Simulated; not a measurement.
# CO2: structure and electronic properties, part 3 of 3

Aim: for CO2, relax cell and atoms, compute bands, density of states and charges and locate the band edges and the effective masses.

DFT r2SCAN, scalar-relativistic, plane waves, PAW. The steps go on from the part before.

### 8 What came out

The summary covers parts 1 to 3. Changes of volume or cell count from the first structure of part 1.

| quantity | value |
| --- | --- |
| relaxed cell | a = 4.364 Å, b = 4.364 Å, c = 4.646 Å, α = 90.00°, β = 90.00°, γ = 90.00° |
| space group (0.01 Å) | P4_2/mnm (No. 136) |
| volume | 14.74 Å³/atom |
| formation energy (elements from runs with the same settings, not shown) | -1.36 eV/atom |
| gap | 7.29 eV, indirect on the path |
| Bader charges | C +2.39, O -1.19 e |
| gap over the zone | 7.29 eV, indirect |
| valence top, conduction bottom (fractional k) | (0.500, 0.500, 0.500), (0.000, 0.000, 0.000) |
| hole masses | 2.03 to 6.17 m0 along the directions sampled, bands without a fitted extremum left out |
| electron masses | 0.66 to 0.79 m0 along the directions sampled |
| step 4, run with ecutwfc 400 eV, occupations.method tetrahedron, width left out (against step 3) | +9.7 meV/atom |

What this shows: The relaxed volume is 5.6 % larger than at the start. The shape changed too: the edges of the input's cell moved by +3.2, +3.2, -0.9 %. The gap is 7.29 eV, with the valence top at A and the conduction bottom at Γ on the path. Of the projected weight, the top eV of the valence band is O 2p (100 %). The charge transfer is moderate (2.4 e by Bader), and the ELF peak of 0.82 on the C–O line shows directed, polar covalent bonding. The curvatures give 0.66 to 0.79 m0 for electrons and 2.03 to 6.17 m0 for holes. These cover the sampled directions only, and leave out those where a band is flat or has no extremum.

Cost: 6 of the runs behind this (inputs of 6 atoms) took 4.1 to 89 s of wall time each (median 12 s), on one thread of AMD EPYC 7R13 (Zen 3). Of these: r2SCAN single point (2 runs), 4.1 to 89 s each; r2SCAN cell relaxation, 53 s. Launch command: `dft run input.yaml --threads 1 --pin off --max-ram 2560MiB --backend cpu --events-out ev --progress --plain --runs-dir out`. Each time covers all that its run computed. The hosts were shared, and the program was a development build.
